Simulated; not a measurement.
# CaGdAlO4 (I4mm): melt, quench and glass

What does a liquid and a glass of the formula of CaGdAlO4 (I4mm) look like? Random packing, a short run at 2805 K, a quench and a relaxation.

Program: an electronic-structure code. Level of theory: DFT PBEsol, scalar-relativistic, plane waves, PAW. These are calculated values, not measurements.

1 further run of the same task is left out (it didn't finish). Runs told in other sessions of the task aren't counted.

### Step 1. Starting point

The cell holds 14 atoms (Al2Ca2Gd2O8): a = 5.772 Å, b = 5.772 Å, c = 5.772 Å, α = 90.00°, β = 90.00°, γ = 90.00°.

Structure file:

```cif
data_structure
_symmetry_space_group_name_H-M 'P 1'
_symmetry_Int_Tables_number 1
_cell_length_a 5.7718
_cell_length_b 5.7718
_cell_length_c 5.7718
_cell_angle_alpha 90.000
_cell_angle_beta 90.000
_cell_angle_gamma 90.000
_cell_volume 192.28
loop_
_atom_site_label
_atom_site_type_symbol
_atom_site_fract_x
_atom_site_fract_y
_atom_site_fract_z
_atom_site_occupancy
Al1 Al 0.86794 0.48931 0.22265 1
Al2 Al 0.41183 0.50662 0.79167 1
Ca1 Ca 0.30805 0.19139 0.25025 1
Ca2 Ca 0.95914 0.85887 0.02593 1
Gd1 Gd 0.83685 0.11049 0.44944 1
Gd2 Gd 0.34463 0.00704 0.71059 1
O1 O 0.77388 0.14688 0.78996 1
O2 O 0.45308 0.91078 0.35726 1
O3 O 0.83955 0.63729 0.78328 1
O4 O 0.30390 0.88099 0.01440 1
O5 O 0.53275 0.50396 0.02269 1
O6 O 0.67354 0.52096 0.41515 1
O7 O 0.13953 0.59868 0.42563 1
O8 O 0.14743 0.29543 0.77787 1
```

The host was relaxed before at PBEsol: a = 3.650 Å, b = 3.650 Å, c = 11.831 Å, α = 90.00°, β = 90.00°, γ = 90.00° (conventional cell), 11.258 Å³/atom.

### Step 2. Relaxing the overlaps of the random packing

Contents of input.yaml:

```yaml
crystal:
  lattice:
    - [5.7718324461, 0.0, 0.0]
    - [0.0, 5.7718324461, 0.0]
    - [0.0, 0.0, 5.7718324461]
  atoms:
    - { symbol: Al, position: [0.8679378643, 0.4893144223, 0.2226454168] }
    - { symbol: Al, position: [0.4118322768, 0.5066174414, 0.7916680645] }
    - { symbol: Ca, position: [0.3080539009, 0.1913900058, 0.2502500693] }
    - { symbol: Ca, position: [0.9591403617, 0.8588683236, 0.0259341349] }
    - { symbol: Gd, position: [0.8368481228, 0.1104855445, 0.4494407079], spin: 7.45 }
    - { symbol: Gd, position: [0.3446285586, 0.0070408227, 0.7105947087], spin: 7.45 }
    - { symbol: O, position: [0.773881898, 0.1468805014, 0.7899555239] }
    - { symbol: O, position: [0.4530840836, 0.9107805352, 0.3572564508] }
    - { symbol: O, position: [0.8395513004, 0.6372856623, 0.7832824789] }
    - { symbol: O, position: [0.303900677, 0.8809896189, 0.0143993824] }
    - { symbol: O, position: [0.5327459205, 0.5039629422, 0.0226943966] }
    - { symbol: O, position: [0.6735443817, 0.5209638428, 0.4151545077] }
    - { symbol: O, position: [0.1395348801, 0.5986799257, 0.4256268108] }
    - { symbol: O, position: [0.1474277897, 0.2954314816, 0.7778744397] }
basis:
  ecutwfc: 420
kpoints:
  mp_grid: { grid: [1, 1, 1] }
hamiltonian:
  xc: pbesol
scf:
  occupations: { method: gaussian, width: 0.1 }
  lower_state_search: "off"
  convergence: { dr2_threshold: 0.0001 }
output:
  forces: true
  stress: false
  eigenvalues: true
  populations: true
  hubbard: { sites: [{ species: Gd, l: f }] }
magnetization:
  spin_polarized: true
relax:
  adjacent_minimum: "off"
  f_tol: 0.3
  max_steps: 10
```

Started as:

```
dft run input.yaml --threads 8 --pin off --max-ram 14336MiB --backend cpu --events-out ev --progress --plain --runs-dir out
```

Standard output:

```text
Warning: scf.convergence.dr2_threshold = 1e-4 eV is looser than this run's default, which is 1e-7 eV or tighter. The error in the forces grows as the threshold's square root, so leave the key out unless less accurate forces are enough
Warning: RAYON_NUM_THREADS=8 ignored (pool sized by the plan → 8); use --threads N
Gd: projections on atomic orbitals take those of the free atom [Kr 4d10] 4f7 5s2 5p6 5d1 6s2, of charge +0.00 (hamiltonian.pseudopotentials.projection_atoms); the dataset's partial waves leave at most 2.5e-4 of an orbital's norm unspanned inside its sphere
Engine: dft, x86_64-unknown-linux-gnu
Pseudopotentials: kind: paw
Pseudopotential: Al, paw, valence charge 3, recommended cutoff 420 eV (normal), Al.paw
Pseudopotential: Ca, paw, valence charge 10, recommended cutoff 420 eV (normal), Ca.paw
Pseudopotential: Gd, paw, valence charge 18, recommended cutoff 420 eV (normal), Gd.paw
Pseudopotential: O, paw, valence charge 6, recommended cutoff 420 eV (normal), O.paw
Functional definition: PBEsol
  exchange = pbesol_x
  correlation = pbesol_c
Crystal: 14 atoms, lattice volume = 192.283 Å³
Basis set: ecut = 420 eV, 3791 PW (Γ), exchange–correlation on 80×80×80 points (8 copies of the dense FFT grid, shifted against one another)
Bands: 77, of which v1, the nominal top of the filled ones, is band 55 counted from 1 (54 counted from 0)
Symmetry: 1 space group operations
Space group: P1 (ITA 1), of the structure as read, at distance tolerance 5.8e-5 Å
Magnetic group: BNS 1.1 (UNI 1), of the structure as read, at distance tolerance 5.8e-5 Å
k-points: 1
Non-local potential: Al, projectors of the file, l = 0: 2, l = 1: 2, l = 2: 1
Non-local potential: Ca, projectors of the file, l = 0: 3, l = 1: 2, l = 2: 2
Non-local potential: Gd, projectors of the file, l = 0: 3, l = 1: 2, l = 2: 2, l = 3: 3
Non-local potential: O, projectors of the file, l = 0: 2, l = 1: 2, l = 2: 1
PAW form: soft (Blöchl's): semilocal exchange-correlation on the pseudo side does not see the compensation charge
PAW frozen core: Al, regenerated for the run's functional, and the local potential with it (the file was generated under x = pbe(κ = 0.804, μ = 0.2195149727645171), c = pbe(β = 0.06672455060314922))
PAW frozen core: Ca, regenerated for the run's functional, and the local potential with it (the file was generated under x = pbe(κ = 0.804, μ = 0.2195149727645171), c = pbe(β = 0.06672455060314922))
PAW frozen core: Gd, regenerated for the run's functional, and the local potential with it (the file was generated under x = pbe(κ = 0.804, μ = 0.2195149727645171), c = pbe(β = 0.06672455060314922))
PAW frozen core: O, regenerated for the run's functional, and the local potential with it (the file was generated under x = pbe(κ = 0.804, μ = 0.2195149727645171), c = pbe(β = 0.06672455060314922))
PAW one-centre angular grid: Al, 110 points (default); XC on 64 Gauss nodes
PAW one-centre angular grid: Ca, 110 points (default); XC on 64 Gauss nodes
PAW one-centre angular grid: Gd, 590 points (default); XC on 64 Gauss nodes
PAW one-centre angular grid: O, 110 points (default); XC on 64 Gauss nodes
Initial density: superposition of atomic densities (chi_scale 0.1, normalization cell, long waves kept (reshape's long-wave potential 0.20 eV rms))
Starting moments: Σ|m| = 14.9 μB on 2 of 14 sites
Initial wavefunctions: pseudopotential atomic-orbital guess
Functional: x = pbesol(κ = 0.804, μ = 0.12345679012345678), c = pbesol(β = 0.046)
SCF iter   1: F=—  HF=-27661.408506 eV  |F-HF|=—  |Δ(HF+E_count)|=         —  Δρ=5.29e-1 (↑2.29e-1 ↓5.29e-1)  dr2=1.73e3  dr2_m=5.90e1  M=1.999 μB ∫|m|=2.816 μB  β_m=0.02  ethr=3.10e-3  ⟨swp⟩=11.0  Hψ=821  notcnv=0
Mixer restart at iter 1: flushing history
preconditioner: auto → Resta (q_TF=auto, 2.486 Å⁻¹)  ε∞=5.4  [insulator: Δε(μ)=0.115 eV  Ē_g=12.858 eV  σ=0.100 eV  W_gap=0.58  n_scr=56 (ndim 8)  ℏωp=27.0 eV  f_vac=0.000  D(μ)=9.18/eV (n_scr^D=80)  ε∞_Penn≈5.4]
[... 33 lines left out ...]
SCF iter  23: F=—  HF=-27572.892681 eV  |F-HF|=—  |Δ(HF+E_count)|=   2.44e-5  Δρ=3.27e-4 (↑3.27e-4 ↓1.31e-4)  dr2=4.07e-4  dr2_m=3.68e-5  M=12.000 μB ∫|m|=16.290 μB  β_m=0.66  ethr=7.54e-7  ⟨swp⟩=2.5  Hψ=219  notcnv=0  defer=17
SCF iter  24: F=—  HF=-27572.892653 eV  |F-HF|=—  |Δ(HF+E_count)|=   2.74e-5  Δρ=1.80e-4 (↑1.80e-4 ↓5.81e-5)  dr2=1.05e-4  dr2_m=1.49e-5  M=12.000 μB ∫|m|=16.292 μB  β_m=0.72  ethr=3.70e-7  ⟨swp⟩=2.0  Hψ=179  notcnv=0  defer=17
SCF iter  25: F=-27572.892624 eV  HF=-27572.892652 eV  |F-HF|=2.78e-5  |Δ(HF+E_count)|=   1.78e-6  Δρ=8.89e-5 (↑8.89e-5 ↓5.47e-5)  dr2=3.12e-5  dr2_m=3.87e-6  M=12.000 μB ∫|m|=16.291 μB  ethr=9.09e-8  ⟨swp⟩=13.0  Hψ=803  notcnv=0
SCF 1 converged in 25 iterations: F = -27572.892624 eV  dr2 = 3.12e-5
relax step   1: F+E_penalty+E_count = -27572.89262383 eV  Δ(F+E_penalty+E_count) = +0.000e0 eV  max|allowed force component| = 8.097e0 eV/Å  Δτ_max = 0.0000 Å  (25 SCF iters, accepted)
[... 18 lines left out ...]
relax step   2: F+E_penalty+E_count = -27577.56892910 eV  Δ(F+E_penalty+E_count) = -4.676e0 eV  max|allowed force component| = 4.875e0 eV/Å  Δτ_max = 0.1946 Å  (11 SCF iters, accepted)
[... 49 lines left out ...]
relax step   5: F+E_penalty+E_count = -27585.83144599 eV  Δ(F+E_penalty+E_count) = -2.461e0 eV  max|allowed force component| = 1.989e0 eV/Å  Δτ_max = 0.1985 Å  (11 SCF iters, accepted)
[... 71 lines left out ...]
relax step  10: F+E_penalty+E_count = -27593.34648889 eV  Δ(F+E_penalty+E_count) = -8.630e-1 eV  max|allowed force component| = 1.418e0 eV/Å  Δτ_max = 0.1955 Å  (7 SCF iters, accepted)
Step failed. What follows is not a result of the run: it is the report of the last solve that finished, which converged after 7 SCF iterations.
Magnetization: 14.0000 μB (62.0000 up, 48.0000 down)
Absolute magnetization: 14.0486 μB (∫|ρ↑−ρ↓|, with the PAW one-centre terms)
Spin contamination: 0.0189 ħ² per cell (⟨S²⟩ above its minimum at these occupations)
Per-site moments (μB) at R_I (Å): [(-2.137983958726409e-6, 0.6885441701829086), (0.00047458420627531823, 0.6918632113228675), (0.0018441990534275874, 0.9008283792726695), (0.003992812176954176, 0.8503350386381666), (6.643909914516377, 0.8589046075825234), (6.621224408786251, 0.8466121740604725), (0.0015592870474211604, 0.6918632113228675), (0.01407317387910408, 0.8812048397504099), (0.0054243680206537154, 0.8589046075825234), (0.016580415056439375, 0.8466121740604725), (-0.00016866962761139542, 0.7449831838456697), (0.002835599780728229, 0.6885441701829086), (0.0029649304857745674, 0.7067355652912607), (0.001890740154500726, 0.8136148945467372)]
Free energy (F): -27593.346489 eV
Harris-Foulkes:  -27593.346464 eV  (|F-HF|=2.53e-5)
Internal energy: -27593.346489 eV  (E = F + TS)
E sigma→0 (E₀):  -27593.346489 eV
Fermi energy:    9.062249 eV
--- Per-component energies (eV) ---
  E_band       = -299.815412
  E_kinetic    = 2851.092059
  E_local      = -10199.669284  (includes V_loc(G=0)·N_el)
  E_nonlocal   = 1124.303506
  E_hartree    = 4117.696794
  E_xc         = -1411.582902
  E_vxc        = -1671.543462  (∫ρ·V_xc dr)
  E_paw        = -16500.363406  (= ΣΔE_a)
  E_vpaw       = -639.492418  (= ΣTr[D̂ρ^β])
  E_aug_tail   = 0.019697  (compensation charges beyond the density's cutoff)
  E_ewald      = -7576.723464
  E_core_change = 1.880512  (= ΣΔE_core)
  E_smearing   = -0.000000  (= −TS)
  E_closure    = 0.000000  (closes the sum)
  Σ components = -27593.346489   (vs F -27593.346489, Δ=0.00e0)
--- Forces (eV/Å), atoms counted from 1 ---
  atom   1  Al    -1.20856144     1.41811765     0.62531333
  atom   2  Al    -0.78688958     0.53407488     0.02307125
  atom   3  Ca     0.07756870    -0.00178791     0.19768224
  atom   4  Ca     0.71481124    -0.25985082    -0.15748095
  atom   5  Gd     0.74089889     0.25004208     0.11000698
  atom   6  Gd    -0.25936825    -0.09113604     0.45742694
  atom   7  O      0.19211357     0.12996603    -0.00069084
  atom   8  O      0.11474703    -0.99656157    -0.19741501
  atom   9  O      0.05215015    -0.49625989    -0.04035524
  atom  10  O     -0.33938796     0.58631940    -0.16044234
  atom  11  O     -0.15879912     0.01403845    -0.20107814
  atom  12  O      0.65084132    -0.75355321    -0.08773573
  atom  13  O     -0.00815574    -0.16441005    -0.14594199
  atom  14  O      0.22110857    -0.16778607    -0.42284119
  max |Σ_I F_I| component: 3.08e-3 eV/Å
--- Band table (eV) ---
[... 2 lines left out ...]
End of that report.
Error: geometry relaxation did not converge after 10 steps: max|allowed force component| = 1.42e0 eV/Å (threshold 3.0e-1). Raise `relax.max_steps` over both its present limit and 10, loosen `relax.f_tol`, or start from a geometry closer to equilibrium. Where this run's directory can be resumed (`checkpoint.write`), a resume goes on for up to `relax.max_steps` more
```

Wall time 7 s (8 threads of Intel Xeon 6975P-C (Granite Rapids), shared host); peak memory 0.47 GiB.

Relaxation path:

```csv
step,energy from step 1 (eV/cell),largest force component (eV/Å)
1,0.0000,8.0975
2,-4.6763,4.8754
3,-7.7823,4.1826
4,-10.4779,2.8492
5,-12.9388,1.9892
6,-14.8049,2.6502
7,-16.5568,1.6727
8,-18.0444,1.6495
9,-19.5909,1.5393
10,-20.4539,1.4180
```

Step 1 is the start. It did not converge within 10 steps.


### Step 3. The hot run at 2805 K

Contents of input.yaml:

```yaml
crystal:
  lattice:
    - [5.7718324461, 0.0, 0.0]
    - [0.0, 5.7718324461, 0.0]
    - [0.0, 0.0, 5.7718324461]
  atoms:
    - { symbol: Al, position: [0.7477131466, 0.5705494799, 0.2776995027] }
    - { symbol: Al, position: [0.5432070368, 0.3831427923, 0.7607218402] }
    - { symbol: Ca, position: [0.3705677564, 0.2287403545, 0.2388068283] }
    - { symbol: Ca, position: [0.8735419898, 0.9282677642, 0.0551568333] }
    - { symbol: Gd, position: [0.904826855, 0.0217334791, 0.5538703748], spin: 7.45 }
    - { symbol: Gd, position: [0.4165219664, -0.1210844228, 0.7183016899], spin: 7.45 }
    - { symbol: O, position: [0.6620460721, 0.1347797268, 0.8536540251] }
    - { symbol: O, position: [0.6082794386, 0.9419183683, 0.3472891874] }
    - { symbol: O, position: [0.777706221, 0.7423514179, 0.7434150315] }
    - { symbol: O, position: [0.2239921224, 0.9723740341, 0.002274321] }
    - { symbol: O, position: [0.546086365, 0.5261571656, 0.0425743475] }
    - { symbol: O, position: [0.646721996, 0.3917788711, 0.4813583946] }
    - { symbol: O, position: [0.0148296058, 0.6899671876, 0.3277078844] }
    - { symbol: O, position: [0.256071536, 0.2480148226, 0.6339465038] }
basis:
  ecutwfc: 420
kpoints:
  mp_grid: { grid: [1, 1, 1] }
hamiltonian:
  xc: pbesol
scf:
  occupations: { method: gaussian, width: 0.1 }
  lower_state_search: "off"
  convergence: { dr2_threshold: 1.0e-06 }
output:
  forces: true
  stress: true
  eigenvalues: true
  populations: true
magnetization:
  spin_polarized: true
md:
  timestep: 2.0
  n_steps: 240
  ensemble: nvt_langevin
  friction: 0.04
  temperature: 2805
  initial_velocities: maxwell_boltzmann
  seed: 303992
```

Started as:

```
dft run input.yaml --threads 8 --pin off --max-ram 14336MiB --backend cpu --events-out ev --progress --plain --runs-dir out
```

Standard output, cut to the lines that bear on the results:

```text
Warning: md: disabling space-group detection — thermal motion breaks the input geometry's symmetry, so no spatial operation reduces the k-mesh or symmetrises the density; time reversal is kept, so that k and −k are solved as one point where they differ and the mesh holds both, and exact [...]
Warning: scf.convergence.dr2_threshold = 1e-6 eV is looser than this run's default, which is 1e-7 eV or tighter. The error in the forces grows as the threshold's square root, so leave the key out unless less accurate forces are enough
Warning: output.stress: scf.convergence.dr2_threshold = 1e-6 eV is looser than the 1.4e-9 eV advised for a printed stress (1e-10 eV for each atom of the cell: 14). What an SCF threshold leaves in a stress goes as its square root, and in the free energy as the threshold itself, and one [...]
Warning: RAYON_NUM_THREADS=8 ignored (pool sized by the plan → 8); use --threads N
[...]
spin=Collinear: Resta preconditioning applied to the charge; magnetization (m = ρ↑ − ρ↓) channel mixes plain (no charge-response kernel on spin).
[...]
spin-set hold released at iteration 7 (site moments contracting): the magnetisation degrees of freedom join the quasi-Newton model from the next iteration; the mixer history was flushed
[...]
md step     0: t =     0.00 fs  T =  2604.6 K  F+E_penalty+E_count = -27593.34650128 eV  E_kin = 4.713466 eV  P_inst = 13.4809 GPa  (19 SCF iters)
[...]
md step     1: t =     2.00 fs  T =  2221.2 K  F+E_penalty+E_count = -27593.23857154 eV  E_kin = 4.019511 eV  P_inst = 12.5190 GPa  (8 SCF iters)
[...]
spin=Collinear: Resta preconditioning applied to the charge; magnetization (m = ρ↑ − ρ↓) channel mixes plain (no charge-response kernel on spin).
[...]
SCF iter   8: F=-27592.941078 eV  HF=-27592.941078 eV  |F-HF|=9.25e-8  |Δ(HF+E_count)|=   9.39e-7  Δρ=7.04e-6 (↑6.74e-6 ↓7.04e-6)  dr2=4.58e-7  dr2_m=2.19e-9  M=14.000 μB ∫|m|=14.047 μB  ethr=9.09e-10  ⟨swp⟩=7.5  Hψ=644  notcnv=0
```

### Step 4. The output, continued: melt, thermostat set to 2805 K

The log, continued, cut to the lines that bear on the results:

```text
[...]
md step     2: t =     4.00 fs  T =  2074.4 K  F+E_penalty+E_count = -27592.94107756 eV  E_kin = 3.753870 eV  P_inst = 12.4685 GPa  (8 SCF iters)
[...]
md step    37: t =    74.00 fs  T =  1804.9 K  F+E_penalty+E_count = -27591.57406796 eV  E_kin = 3.266185 eV  P_inst = 16.0124 GPa  (8 SCF iters)
[...]
md step    72: t =   144.00 fs  T =  3710.8 K  F+E_penalty+E_count = -27591.76563653 eV  E_kin = 6.715224 eV  P_inst = 19.0923 GPa  (9 SCF iters)
[...]
md step   107: t =   214.00 fs  T =  3658.5 K  F+E_penalty+E_count = -27593.16626604 eV  E_kin = 6.620625 eV  P_inst = 16.1820 GPa  (8 SCF iters)
[...]
md step   141: t =   282.00 fs  T =  2548.8 K  F+E_penalty+E_count = -27595.80022087 eV  E_kin = 4.612494 eV  P_inst = 6.9876 GPa  (8 SCF iters)
md step   142: t =   284.00 fs  T =  2903.2 K  F+E_penalty+E_count = -27595.71668900 eV  E_kin = 5.253832 eV  P_inst = 7.4659 GPa  (8 SCF iters)
```

### Step 5. More of the same log: melt, thermostat set to 2805 K

The log, continued, cut to the lines that bear on the results:

```text
md step   143: t =   286.00 fs  T =  2136.1 K  F+E_penalty+E_count = -27595.67158523 eV  E_kin = 3.865547 eV  P_inst = 6.8931 GPa  (8 SCF iters)
[...]
md step   167: t =   334.00 fs  T =  3013.0 K  F+E_penalty+E_count = -27595.29395793 eV  E_kin = 5.452394 eV  P_inst = 11.8219 GPa  (8 SCF iters)
[...]
md step   191: t =   382.00 fs  T =  3576.5 K  F+E_penalty+E_count = -27595.38577216 eV  E_kin = 6.472237 eV  P_inst = 11.7743 GPa  (9 SCF iters)
[...]
  atom   5  Gd     1.17113933    -2.26230024    -2.37464377
  atom   6  Gd    -0.55811414     0.22760089    -1.83472136
  atom   7  O      1.88871400    -4.77358023     3.25126023
  atom   8  O      0.24430321    -1.71107597     1.41943179
[...]
--- Stress (GPa, compression-positive) ---
       15.104600      -3.707307      -5.910467
       -3.707314      13.763029      -3.080811
       -5.910466      -3.080817      17.349424
  P = ⅓ Tr σ = 15.4057 GPa (154.057 kbar)
--- Band table (eV) ---
```

### Step 6. The log goes on: melt, thermostat set to 2805 K

The log, continued, cut to the lines that bear on the results:

```text
[...]
--- MD trajectory: 240 steps, t = 0.0 → 480.0 fs ---
  final state: T = 2414.6 K   F+E_penalty+E_count = -27595.61289132 eV   E_kin = 4.369564 eV
--- Löwdin populations: 14 sites ---
  site symbol       q [e]    m [muB]
     0     Al      1.8617     0.0033
     1     Al      1.8227     0.0044
     2     Ca      8.1629     0.0003
     3     Ca      8.1882     0.0008
     4     Gd     17.2416     6.9143
     5     Gd     17.1652     6.9385
     6      O      6.7700     0.0096
     7      O      6.7181     0.0078
     8      O      6.8302     0.0056
     9      O      6.5766     0.0491
    10      O      6.9055     0.0096
    11      O      6.9603     0.0207
    12      O      6.9062     0.0078
    13      O      6.9062     0.0165
  spilling = 0.008951 (of n_electrons = 110.000000)
```

Run time: 2 min. Hardware: 8 threads of Intel Xeon 6975P-C (Granite Rapids), shared host; peak memory 0.5 GiB.

### Step 7. Frames and traces

The trajectory, every 18 steps (energies from step 0); msd is the mean square displacement from the start, the centre of mass held:

```csv
time (fs),T (K),potential energy change (meV/atom),pressure (GPa),msd Ca (Å²),msd O (Å²),msd Al (Å²),msd Gd (Å²)
0.0,2605,0.0,13.5,0.000,0.000,0.000,0.000
36.0,3367,115.8,15.6,0.054,0.215,0.130,0.014
72.0,1894,129.7,16.6,0.093,0.639,0.301,0.034
108.0,2979,119.0,16.6,0.190,0.422,0.399,0.081
144.0,3711,112.9,19.1,0.582,0.457,0.506,0.079
180.0,3317,60.9,15.9,0.788,0.426,0.554,0.075
216.0,2653,23.7,15.7,0.844,0.932,0.398,0.100
252.0,2984,-130.6,7.1,0.849,1.208,0.573,0.119
288.0,2370,-165.3,7.7,0.750,1.296,1.294,0.143
324.0,1568,-146.9,9.6,0.866,1.338,1.093,0.196
360.0,2670,-92.8,12.2,1.173,1.138,0.630,0.163
396.0,2538,-112.7,15.0,1.504,0.784,0.570,0.140
432.0,3373,-186.7,13.9,1.953,0.946,0.618,0.134
468.0,2431,-161.3,14.3,2.409,1.140,0.673,0.300
480.0,2415,-161.9,17.8,2.269,1.183,0.711,0.354
```

time (fs), T (K) and a bar:
```
      0.0       2605 #############
     20.0       2384 #########
     42.0       3216 ########################
     62.0       2543 ############
     84.0       2827 #################
    104.0       2835 #################
    126.0       2763 ################
    146.0       3529 ##############################
    166.0       1885 
    188.0       2452 ##########
    208.0       3502 ##############################
    230.0       2625 ##############
    250.0       2869 ##################
    272.0       1964 #
    292.0       2570 #############
    314.0       2769 ################
    334.0       3013 #####################
    354.0       2032 ###
    376.0       2868 ##################
    396.0       2538 ############
    418.0       2593 #############
    438.0       3170 #######################
    460.0       2002 ##
    480.0       2415 ##########
```

Pair distribution over the second half of the run:

```csv
r (Å),g O–O,g Al–O,g Ca–O
0.68,0.00,0.00,0.00
0.84,0.00,0.00,0.00
1.00,0.00,0.00,0.00
1.16,0.00,0.00,0.00
1.32,0.00,0.00,0.00
1.48,0.00,0.32,0.00
1.64,0.00,5.02,0.00
1.80,0.00,6.86,0.20
1.96,0.00,2.42,1.11
2.12,0.00,0.38,2.51
2.28,0.06,0.08,3.05
2.44,0.35,0.00,1.83
2.60,1.33,0.00,1.39
2.76,2.11,0.09,0.88
```

First peaks of g(r) that rise above 1 (not always the tallest), and, where a minimum follows, the mean number of second-named atoms round a first-named one up to the next minimum:

```csv
pair,peak (Å),height,minimum (Å),neighbours
Al–O,1.72,7.1,2.44,4.0
Ca–O,2.20,3.2,-,-
```

(Continued in part 2 of 4.)
